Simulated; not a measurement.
# RuH₂+ (doublet): one geometry, many settings

What do other methods and options give for RuH₂+ (doublet) at this geometry, and how long do they take?

Program: an electronic-structure code, Gaussian basis. Level of theory: the settings change from run to run. These are calculated values, not measurements.

22 further runs of the same task are left out: 8 that didn't finish, 14 set aside as unsound or not needed.

## Step 1: What is computed

The geometry is a PBE0/def2-TZVP stationary point (not a proven minimum) of the parent state, kept for this charge and spin. No spin-orbit coupling is included. Elements past krypton take def2 core potentials.

3 atoms, charge 1, spin multiplicity 2.

Atoms are counted from 1 here; the program's logs count them from 0.

Bond lengths: Ru1–H2 1.559 Å, Ru1–H3 1.559 Å. Angles: H2–Ru1–H3 75.0°.

## Step 2: CASSCF(9,5)/def2-mTZVP

Input file in.yaml:

```yaml
crystal:
  periodic: [false, false, false]
  atoms:
    - {symbol: Ru, position_ang: [0.000000, 0.000000, -0.024187]}
    - {symbol: H, position_ang: [0.000000, 0.949682, 1.212659]}
    - {symbol: H, position_ang: [0.000000, -0.949682, 1.212659]}
basis:
  gaussian: {orbitals: def2-mTZVP}
total_charge: 1
magnetization: {spin_polarized: false, initial_magnetization: 1}
correlation: {active_space: {window: {electrons: 9, orbitals: 5}}}
output: {forces: true}
```

Run with:

```
$ dft run in.yaml --threads 1 --pin off --events-out ev --progress --plain --max-ram 2393MiB
```

The program printed:

```text
Functional definition: HF
  name "HF"
  cite "Fock, Z. Phys. 61, 126 (1930) doi:10.1007/BF01340294"
  parent pbe
  exchange = exact_x
  correlation = 0
447 factors; integrals over basis functions are off by at most 2.2e-4 eV
mean field evaluation 1: about -2577.6362 eV, gradient 4.7e1 eV
mean field evaluation 2: about -2577.7244 eV, gradient 4.6e1 eV
mean field evaluation 4: about -2581.8344 eV, gradient 2.6e0 eV
mean field evaluation 8: about -2581.9420 eV, gradient 8.5e-1 eV
mean field evaluation 16: about -2581.9994 eV, gradient 2.0e-6 eV
mean field evaluation 32: about -2582.0945 eV, gradient 5.2e-2 eV
mean field evaluation 64: about -2580.4900 eV, gradient 1.0e-3 eV
mean field evaluation 96: about -2581.3816 eV, gradient 6.0e-1 eV
mean field evaluation 128: about -2581.6857 eV, gradient 4.5e0 eV
mean field evaluation 160: about -2582.0836 eV, gradient 1.7e-1 eV
mean field evaluation 192: about -2582.0909 eV, gradient 2.1e-1 eV
mean field evaluation 224: about -2581.0115 eV, gradient 2.5e0 eV
mean field evaluation 256: about -2582.0243 eV, gradient 1.3e0 eV
mean field evaluation 288: about -2580.1928 eV, gradient 3.7e0 eV
mean field evaluation 320: about -2581.9985 eV, gradient 1.7e-1 eV
mean field -2582.09481738 eV, -94.8902343319 hartree, gradient 1.5e-8 eV, S^2 0.750000; 23 other end points of the search recorded, 0 dependent functions left out
reference -2582.09481738 eV, -94.8902343319 hartree; 9, 8 occupied and 30, 31 virtual orbitals, 447 factors
state -2582.09481738 eV, -94.8902343319 hartree
the calculation of the forces begins
Total energy: -2582.09481738 eV, -94.8902343319 hartree
Atom 0 at     0.000000     0.000000    -0.024187 Å, force    -0.000000     0.000000    -0.614402 eV/Å
Atom 1 at     0.000000     0.949682     1.212659 Å, force     0.000000    -0.548693     0.307201 eV/Å
Atom 2 at     0.000000    -0.949682     1.212659 Å, force     0.000000     0.548693     0.307201 eV/Å
Dipole moment:    -0.000000     0.000000    -0.425026 e Å
```

Wall time 19 s (1 thread of AMD EPYC, shared host).

From the report: 5 determinants; active occupations 2.00, 2.00, 2.00, 2.00, 1.00. With so small a space the active step adds no correlation: the energy is the mean field's.

## Step 3: BCCD/def2-mTZVP

in.yaml: that of step 2 with these lines changed.

```diff
@@ -9,4 +9,6 @@
 total_charge: 1
-magnetization: {spin_polarized: false, initial_magnetization: 1}
-correlation: {active_space: {window: {electrons: 9, orbitals: 5}}}
-output: {forces: true}
+magnetization: {spin_polarized: true, initial_magnetization: 1}
+hamiltonian: {xc: {name: PBE0}}
+correlation: {method: bccd, electrons: all}
+accuracy: high
+scf: {lower_state_search: light}
```

Same command.

The program printed:

```text
Functional definition: PBE0
  name "PBE0"
  cite "Adamo & Barone, J. Chem. Phys. 110, 6158 (1999) doi:10.1063/1.478522"
  cite "Perdew, Burke & Ernzerhof, Phys. Rev. Lett. 77, 3865 (1996) doi:10.1103/PhysRevLett.77.3865"
  parent pbe
  parameter a = 0.25
  parameter kappa = 0.804
  parameter beta = 0.06672455060314922
  exchange = (1 - a)*pbe_x(kappa = kappa, mu = beta*pi^2/3) + a*exact_x
  correlation = pbe_c(beta = beta)
849 factors; integrals over basis functions are off by at most 2.8e-9 eV
mean field evaluation 1: about -2591.5332 eV, gradient 5.6e1 eV
mean field evaluation 2: about -2591.5783 eV, gradient 5.6e1 eV
mean field evaluation 4: about -2602.6549 eV, gradient 4.9e0 eV
mean field evaluation 8: about -2602.9434 eV, gradient 6.7e-1 eV
mean field evaluation 16: about -2603.1409 eV, gradient 3.0e-3 eV
mean field evaluation 32: about -2603.1398 eV, gradient 7.0e-2 eV
mean field evaluation 64: about -2603.0724 eV, gradient 1.3e0 eV
mean field evaluation 96: about -2589.4443 eV, gradient 1.8e1 eV
mean field evaluation 128: about -2603.0761 eV, gradient 6.3e-1 eV
mean field -2603.14092838 eV, -95.6636646458 hartree, gradient 3.6e-8 eV, S^2 1.409993; 8 other end points of the search recorded, 0 dependent functions left out
reference -2582.22279480 eV, -94.8949374153 hartree; 9, 8 occupied and 30, 31 virtual orbitals, 849 factors
second order -6.11589402 eV of doubles, -0.16649531 eV of singles
cycle   1  -6.19015328 eV  change    8.9e-2 eV  update   7.7e-2
cycle   2  -6.44281810 eV  change   -2.5e-1 eV  update   3.0e-2
cycle   3  -6.52094294 eV  change   -7.8e-2 eV  update   2.0e-2
cycle   4  -6.53783559 eV  change   -1.7e-2 eV  update   1.4e-2
cycle   5  -6.55311486 eV  change   -1.5e-2 eV  update   1.2e-2
cycle   6  -6.57136886 eV  change   -1.8e-2 eV  update   9.6e-3
cycle   7  -6.58349222 eV  change   -1.2e-2 eV  update   8.5e-3
cycle   8  -6.60472878 eV  change   -2.1e-2 eV  update   7.6e-3
cycle   9  -6.63151532 eV  change   -2.7e-2 eV  update   6.2e-3
cycle  10  -6.63839116 eV  change   -6.9e-3 eV  update   4.2e-3
cycle  11  -6.64859539 eV  change   -1.0e-2 eV  update   3.2e-3
cycle  12  -6.65025967 eV  change   -1.7e-3 eV  update   2.1e-3
cycle  13  -6.65471916 eV  change   -4.5e-3 eV  update   1.4e-3
cycle  14  -6.65312485 eV  change    1.6e-3 eV  update   9.2e-4
cycle  15  -6.65407844 eV  change   -9.5e-4 eV  update   6.5e-4
cycle  16  -6.65339940 eV  change    6.8e-4 eV  update   5.4e-4
cycle  17  -6.65407647 eV  change   -6.8e-4 eV  update   4.6e-4
cycle  18  -6.65404279 eV  change    3.4e-5 eV  update   3.6e-4
cycle  19  -6.65384169 eV  change    2.0e-4 eV  update   2.4e-4
cycle  20  -6.65386439 eV  change   -2.3e-5 eV  update   1.3e-4
cycle  21  -6.65389627 eV  change   -3.2e-5 eV  update   7.7e-5
cycle  22  -6.65385248 eV  change    4.4e-5 eV  update   5.1e-5
cycle  23  -6.65379401 eV  change    5.8e-5 eV  update   3.2e-5
cycle  24  -6.65375002 eV  change    4.4e-5 eV  update   1.8e-5
cycle  25  -6.65374652 eV  change    3.5e-6 eV  update   1.0e-5
cycle  26  -6.65374075 eV  change    5.8e-6 eV  update   5.5e-6
cycle  27  -6.65374123 eV  change   -4.8e-7 eV  update   3.3e-6
cycle  28  -6.65374223 eV  change   -1.0e-6 eV  update   2.2e-6
cycle  29  -6.65374288 eV  change   -6.5e-7 eV  update   1.5e-6
cycle  30  -6.65374430 eV  change   -1.4e-6 eV  update   1.1e-6
cycle  31  -6.65374501 eV  change   -7.1e-7 eV  update   9.0e-7
cycle  32  -6.65374566 eV  change   -6.6e-7 eV  update   7.6e-7
cycle  33  -6.65374603 eV  change   -3.6e-7 eV  update   6.0e-7
cycle  34  -6.65374627 eV  change   -2.5e-7 eV  update   4.8e-7
cycle  35  -6.65374636 eV  change   -8.5e-8 eV  update   3.6e-7
cycle  36  -6.65374646 eV  change   -1.0e-7 eV  update   2.3e-7
cycle  37  -6.65374654 eV  change   -7.3e-8 eV  update   1.4e-7
cycle  38  -6.65374652 eV  change    1.8e-8 eV  update   1.1e-7
cycle  39  -6.65374654 eV  change   -2.1e-8 eV  update   7.2e-8
cycle  40  -6.65374651 eV  change    2.8e-8 eV  update   7.2e-8
cycle  41  -6.65374625 eV  change    2.6e-7 eV  update   2.5e-7
cycle  42  -6.65374596 eV  change    2.9e-7 eV  update   2.1e-7
cycle  43  -6.65374560 eV  change    3.6e-7 eV  update   1.8e-7
cycle  44  -6.65374538 eV  change    2.2e-7 eV  update   1.6e-7
cycle  45  -6.65374517 eV  change    2.1e-7 eV  update   1.4e-7
cycle  46  -6.65374496 eV  change    2.1e-7 eV  update   1.3e-7
cycle  47  -6.65374471 eV  change    2.5e-7 eV  update   1.1e-7
cycle  48  -6.65374447 eV  change    2.3e-7 eV  update   7.4e-8
cycle  49  -6.65374440 eV  change    7.4e-8 eV  update   4.8e-8
cycle  50  -6.65374435 eV  change    5.6e-8 eV  update   2.9e-8
cycle  51  -6.65374432 eV  change    2.6e-8 eV  update   1.9e-8
cycle  52  -6.65374430 eV  change    1.7e-8 eV  update   1.1e-8
cycle  53  -6.65374429 eV  change    8.9e-9 eV  update   5.2e-9
cycle  54  -6.65374429 eV  change    1.9e-9 eV  update   3.2e-9
cycle  55  -6.65374429 eV  change   5.4e-10 eV  update   2.0e-9
cycle  56  -6.65374429 eV  change   -1.2e-9 eV  update   1.1e-9
cycle  57  -6.65374429 eV  change  -7.5e-10 eV  update  6.6e-10
cycle  58  -6.65374429 eV  change  -5.8e-10 eV  update  4.6e-10
cycle  59  -6.65374429 eV  change   -1.1e-9 eV  update  3.8e-10
cycle  60  -6.65374429 eV  change  -6.5e-10 eV  update  2.9e-10
cycle  61  -6.65374429 eV  change  -5.4e-10 eV  update  2.1e-10
WARN: the results are in doubt because among natural orbitals the method converges to other amplitudes
Total energy: -2588.87653909 eV, -95.1394580081 hartree
In doubt: among natural orbitals the method converges to other amplitudes
```

It took 41 s on 1 thread of AMD EPYC, shared host.

From the report: ⟨S²⟩ of the determinant 1.410 (pure doublet: 0.75); correlation -6.6537 eV; largest double amplitude 0.19. The determinant is far from a pure spin state, so its energy mixes those of several spin states (harmless only where they are near-degenerate, as at dissociation). Mind the lines of doubt at the end of the log.

## Step 4: BCCD on ROHF/def2-mTZVP

Input file in.yaml:

```yaml
crystal:
  periodic: [false, false, false]
  atoms:
    - {symbol: Ru, position_ang: [0.000000, 0.000000, -0.024187]}
    - {symbol: H, position_ang: [0.000000, 0.949682, 1.212659]}
    - {symbol: H, position_ang: [0.000000, -0.949682, 1.212659]}
basis:
  gaussian: {orbitals: def2-mTZVP}
total_charge: 1
magnetization: {spin_polarized: false, initial_magnetization: 1}
hamiltonian: {pseudopotentials: {relativity: none}}
correlation: {method: bccd, electrons: outside_noble_gas, diis_vectors: 12}
```

The command is unchanged.

The program printed:

```text
Functional definition: HF
  name "HF"
  cite "Fock, Z. Phys. 61, 126 (1930) doi:10.1007/BF01340294"
  parent pbe
  exchange = exact_x
  correlation = 0
447 factors; integrals over basis functions are off by at most 2.2e-4 eV
mean field evaluation 1: about -2577.6362 eV, gradient 4.7e1 eV
mean field evaluation 2: about -2577.7244 eV, gradient 4.6e1 eV
mean field evaluation 4: about -2581.8344 eV, gradient 2.6e0 eV
mean field evaluation 8: about -2581.9420 eV, gradient 8.5e-1 eV
mean field evaluation 16: about -2581.9994 eV, gradient 2.0e-6 eV
mean field evaluation 32: about -2582.0945 eV, gradient 5.2e-2 eV
mean field evaluation 64: about -2581.9994 eV, gradient 5.6e-4 eV
mean field evaluation 96: about -2580.6273 eV, gradient 1.3e0 eV
mean field evaluation 128: about -2580.7766 eV, gradient 1.1e0 eV
mean field evaluation 160: about -2580.6173 eV, gradient 1.2e0 eV
mean field evaluation 192: about -2575.7414 eV, gradient 3.4e1 eV
mean field evaluation 224: about -2582.0948 eV, gradient 1.6e-2 eV
mean field evaluation 256: about -2581.1650 eV, gradient 5.3e-1 eV
mean field evaluation 288: about -2582.0941 eV, gradient 5.6e-2 eV
mean field evaluation 320: about -2581.2947 eV, gradient 2.9e0 eV
mean field evaluation 352: about -2575.5183 eV, gradient 2.3e1 eV
mean field evaluation 384: about -2580.6187 eV, gradient 5.6e-1 eV
mean field evaluation 416: about -2578.0204 eV, gradient 6.4e0 eV
mean field evaluation 448: about -2581.9878 eV, gradient 4.8e-1 eV
mean field evaluation 480: about -2574.2905 eV, gradient 1.0e0 eV
mean field evaluation 512: about -2580.5773 eV, gradient 2.1e-1 eV
mean field evaluation 544: about -2580.6630 eV, gradient 3.6e-2 eV
mean field evaluation 576: about -2577.5487 eV, gradient 3.5e-2 eV
mean field evaluation 608: about -2580.6343 eV, gradient 1.4e-2 eV
mean field evaluation 640: about -2580.6630 eV, gradient 4.2e-3 eV
mean field evaluation 672: about -2582.0948 eV, gradient 1.0e-2 eV
mean field evaluation 704: about -2580.5734 eV, gradient 6.0e-2 eV
mean field evaluation 736: about -2580.2630 eV, gradient 1.5e0 eV
mean field evaluation 768: about -2578.8457 eV, gradient 4.2e-4 eV
mean field evaluation 800: about -2577.5488 eV, gradient 9.7e-4 eV
mean field evaluation 832: about -2576.0491 eV, gradient 1.6e-1 eV
mean field evaluation 864: about -2576.0874 eV, gradient 3.0e-1 eV
mean field evaluation 896: about -2581.3052 eV, gradient 6.9e0 eV
mean field evaluation 928: about -2580.4900 eV, gradient 1.9e-2 eV
mean field evaluation 960: about -2582.0942 eV, gradient 9.1e-2 eV
mean field evaluation 992: about -2581.2757 eV, gradient 1.0e0 eV
mean field evaluation 1024: about -2574.1521 eV, gradient 4.8e-1 eV
mean field evaluation 1056: about -2581.3213 eV, gradient 6.1e-3 eV
mean field evaluation 1088: about -2578.7803 eV, gradient 2.6e0 eV
mean field evaluation 1120: about -2577.3274 eV, gradient 7.8e-4 eV
mean field evaluation 1152: about -2580.4736 eV, gradient 1.1e0 eV
mean field evaluation 1184: about -2581.2417 eV, gradient 2.3e0 eV
mean field evaluation 1216: about -2580.5590 eV, gradient 2.9e0 eV
mean field evaluation 1248: about -2578.8973 eV, gradient 1.2e1 eV
mean field evaluation 1280: about -2581.2657 eV, gradient 3.7e0 eV
mean field evaluation 1312: about -2577.9829 eV, gradient 2.0e1 eV
mean field evaluation 1344: about -2582.0948 eV, gradient 2.5e-3 eV
mean field evaluation 1376: about -2580.9461 eV, gradient 7.6e0 eV
mean field evaluation 1408: about -2580.6343 eV, gradient 2.2e-3 eV
mean field evaluation 1440: about -2580.3192 eV, gradient 1.2e1 eV
mean field evaluation 1472: about -2579.1923 eV, gradient 1.6e1 eV
mean field evaluation 1504: about -2578.1954 eV, gradient 1.4e1 eV
mean field evaluation 1536: about -2582.0947 eV, gradient 3.6e-2 eV
mean field evaluation 1568: about -2577.7409 eV, gradient 1.1e1 eV
mean field evaluation 1600: about -2580.3887 eV, gradient 7.3e0 eV
mean field evaluation 1632: about -2580.6630 eV, gradient 2.0e-2 eV
mean field evaluation 1664: about -2580.2289 eV, gradient 1.3e0 eV
mean field evaluation 1696: about -2564.2790 eV, gradient 2.7e1 eV
mean field evaluation 1728: about -2575.3081 eV, gradient 3.6e1 eV
mean field evaluation 1760: about -2581.3213 eV, gradient 2.7e-4 eV
mean field evaluation 1792: about -2581.9994 eV, gradient 4.0e-3 eV
mean field evaluation 1824: about -2580.5206 eV, gradient 7.5e0 eV
mean field evaluation 1856: about -2581.1691 eV, gradient 1.2e-2 eV
mean field evaluation 1888: about -2578.8457 eV, gradient 7.5e-2 eV
mean field evaluation 1920: about -2581.1691 eV, gradient 2.8e-4 eV
mean field evaluation 1952: about -2580.6342 eV, gradient 7.3e-2 eV
mean field evaluation 1984: about -2582.0917 eV, gradient 2.1e-1 eV
mean field evaluation 2016: about -2579.8001 eV, gradient 2.1e1 eV
mean field evaluation 2048: about -2578.6011 eV, gradient 1.7e1 eV
mean field -2582.09481738 eV, -94.8902343319 hartree, gradient 1.4e-8 eV, S^2 0.750000; 27 other end points of the search recorded, 0 dependent functions left out
mean field evaluation 2080: about -2577.7075 eV, gradient 3.3e1 eV
mean field evaluation 2112: about -2582.5155 eV, gradient 9.6e-3 eV
mean field evaluation 2144: about -2582.1261 eV, gradient 1.0e-2 eV
mean field evaluation 2176: about -2582.1318 eV, gradient 3.1e-1 eV
mean field evaluation 2208: about -2582.5044 eV, gradient 4.8e-1 eV
mean field evaluation 2240: about -2581.3993 eV, gradient 5.5e0 eV
mean field evaluation 2272: about -2582.0001 eV, gradient 2.7e0 eV
mean field evaluation 2304: about -2582.4849 eV, gradient 3.2e-1 eV
mean field evaluation 2336: about -2582.5130 eV, gradient 1.3e-1 eV
mean field evaluation 2368: about -2582.5152 eV, gradient 5.9e-2 eV
mean field evaluation 2400: about -2582.4312 eV, gradient 1.1e0 eV
mean field evaluation 2432: about -2578.9709 eV, gradient 2.8e1 eV
mean field evaluation 2464: about -2580.3779 eV, gradient 1.7e0 eV
mean field evaluation 2496: about -2582.2497 eV, gradient 2.6e-2 eV
mean field evaluation 2528: about -2582.4022 eV, gradient 7.2e-1 eV
mean field evaluation 2560: about -2582.4839 eV, gradient 2.4e-1 eV
mean field evaluation 2592: about -2583.5481 eV, gradient 1.6e-2 eV
mean field evaluation 2624: about -2581.9585 eV, gradient 8.0e-1 eV
mean field evaluation 2656: about -2581.3207 eV, gradient 7.4e-2 eV
determinant -2582.09481738 eV, -94.8902343319 hartree, with singles and doubles -2585.83941763 eV, -95.0278458530 hartree
determinant -2581.99937082 eV, -94.8867267358 hartree, with singles and doubles -2585.83475929 eV, -95.0276746621 hartree
determinant -2581.32134634 eV, -94.8618097955 hartree, with singles and doubles -2585.15958542 eV, -95.0028624802 hartree
determinant -2581.16907156 eV, -94.8562138007 hartree, with singles and doubles -2584.74628313 eV, -94.9876739012 hartree
determinant -2580.66304886 eV, -94.8376178092 hartree, with singles and doubles -2584.13670591 eV, -94.9652723513 hartree
determinant -2580.63430342 eV, -94.8365614340 hartree, with singles and doubles -2584.27793676 eV, -94.9704624893 hartree
determinant -2580.57342547 eV, -94.8343242105 hartree, with singles and doubles -2584.23584336 eV, -94.9689155854 hartree
determinant -2580.49004460 eV, -94.8312600202 hartree, with singles and doubles -2584.04853813 eV, -94.9620322454 hartree
determinant -2579.64016842 eV, -94.8000276466 hartree, with singles and doubles -2583.72969839 eV, -94.9503151010 hartree
determinant -2579.15117924 eV, -94.7820576255 hartree, with singles and doubles -2582.65776793 eV, -94.9109223832 hartree
determinant -2578.84569532 eV, -94.7708312987 hartree, with singles and doubles -2582.41507154 eV, -94.9020034553 hartree
determinant -2582.09481738 eV, -94.8902343319 hartree, with singles and doubles -2585.86720586 eV, -95.0288670515 hartree
determinant -2581.99937082 eV, -94.8867267358 hartree, with singles and doubles -2585.85223944 eV, -95.0283170458 hartree
determinant -2581.32134634 eV, -94.8618097955 hartree, with singles and doubles -2585.16018977 eV, -95.0028846895 hartree
determinant -2581.32134634 eV, -94.8618097955 hartree, with singles and doubles -2585.28080065 eV, -95.0073170577 hartree
determinant -2581.32134634 eV, -94.8618097955 hartree, with singles and doubles -2585.16018902 eV, -95.0028846620 hartree
determinant -2581.16907156 eV, -94.8562138007 hartree, with singles and doubles -2584.74257796 eV, -94.9875377385 hartree
determinant -2580.66304886 eV, -94.8376178092 hartree, with singles and doubles -2584.13180798 eV, -94.9650923558 hartree
determinant -2580.63430342 eV, -94.8365614340 hartree, with singles and doubles -2584.26587134 eV, -94.9700190934 hartree
determinant -2580.57342547 eV, -94.8343242105 hartree, with singles and doubles -2584.23380319 eV, -94.9688406108 hartree
determinant -2580.49004460 eV, -94.8312600202 hartree, with singles and doubles -2584.04035536 eV, -94.9617315342 hartree
determinant -2579.64016842 eV, -94.8000276466 hartree, with singles and doubles -2583.69411633 eV, -94.9490074845 hartree
determinant -2579.15117924 eV, -94.7820576255 hartree, with singles and doubles -2582.66124556 eV, -94.9110501838 hartree
determinant -2578.84569532 eV, -94.7708312987 hartree, with singles and doubles -2582.41289781 eV, -94.9019235723 hartree
unrestricted determinant -2582.51554204 eV, -94.9056956781 hartree, S^2 1.5422
4 core orbitals not correlated: weight in the atoms' cores, before any rotation towards them, 0.999 or more for the frozen orbitals, at most 0.000 for the correlated occupied ones
reference -2582.09481738 eV, -94.8902343319 hartree; 5, 4 occupied and 30, 31 virtual orbitals, 447 factors
second order -3.00426604 eV of doubles, -0.00804844 eV of singles
cycle   1  -3.75081424 eV  change    2.2e-2 eV  update   1.8e-2
cycle   2  -3.75487995 eV  change   -4.1e-3 eV  update   6.2e-3
cycle   3  -3.75243452 eV  change    2.4e-3 eV  update   3.0e-3
cycle   4  -3.74914073 eV  change    3.3e-3 eV  update   1.7e-3
cycle   5  -3.74927384 eV  change   -1.3e-4 eV  update   9.2e-4
cycle   6  -3.74890974 eV  change    3.6e-4 eV  update   4.6e-4
cycle   7  -3.74858076 eV  change    3.3e-4 eV  update   2.3e-4
cycle   8  -3.74843673 eV  change    1.4e-4 eV  update   9.9e-5
cycle   9  -3.74836799 eV  change    6.9e-5 eV  update   5.4e-5
cycle  10  -3.74829914 eV  change    6.9e-5 eV  update   3.8e-5
cycle  11  -3.74826363 eV  change    3.6e-5 eV  update   2.6e-5
cycle  12  -3.74825381 eV  change    9.8e-6 eV  update   1.7e-5
cycle  13  -3.74824910 eV  change    4.7e-6 eV  update   1.1e-5
Total energy: -2585.84306648 eV, -95.0279799456 hartree
```

Run time: 60 s. Hardware: 1 thread of AMD EPYC, shared host.

From the report: correlation -3.7482 eV; largest double amplitude 0.11.

## Step 5: The runs in one table

 † marks a result that the program doubts.

| level | correlated | functions | energy (eV) | time |
| --- | --- | --- | --- | --- |
| CASSCF(9,5)/def2-mTZVP |  | 39 | -2582.0948 | 19 s |
| BCCD/def2-mTZVP (on PBE0 orbitals) † | all | 39 | -2588.8765 | 41 s |
| BCCD on ROHF/def2-mTZVP | outside noble gas | 39 | -2585.8431 | 60 s |

## Step 6: Summary of results

| quantity | value |
| --- | --- |
| runs | 3 |
| quickest | CASSCF(9,5)/def2-mTZVP, 19 s |
| slowest | BCCD on ROHF/def2-mTZVP, 60 s |

Total energies in different bases, with other cores or another treatment of relativity can't be set against each other. BCCD on ROHF/def2-mTZVP took 3 times as long as CASSCF(9,5)/def2-mTZVP; the jobs differ in more than the method.
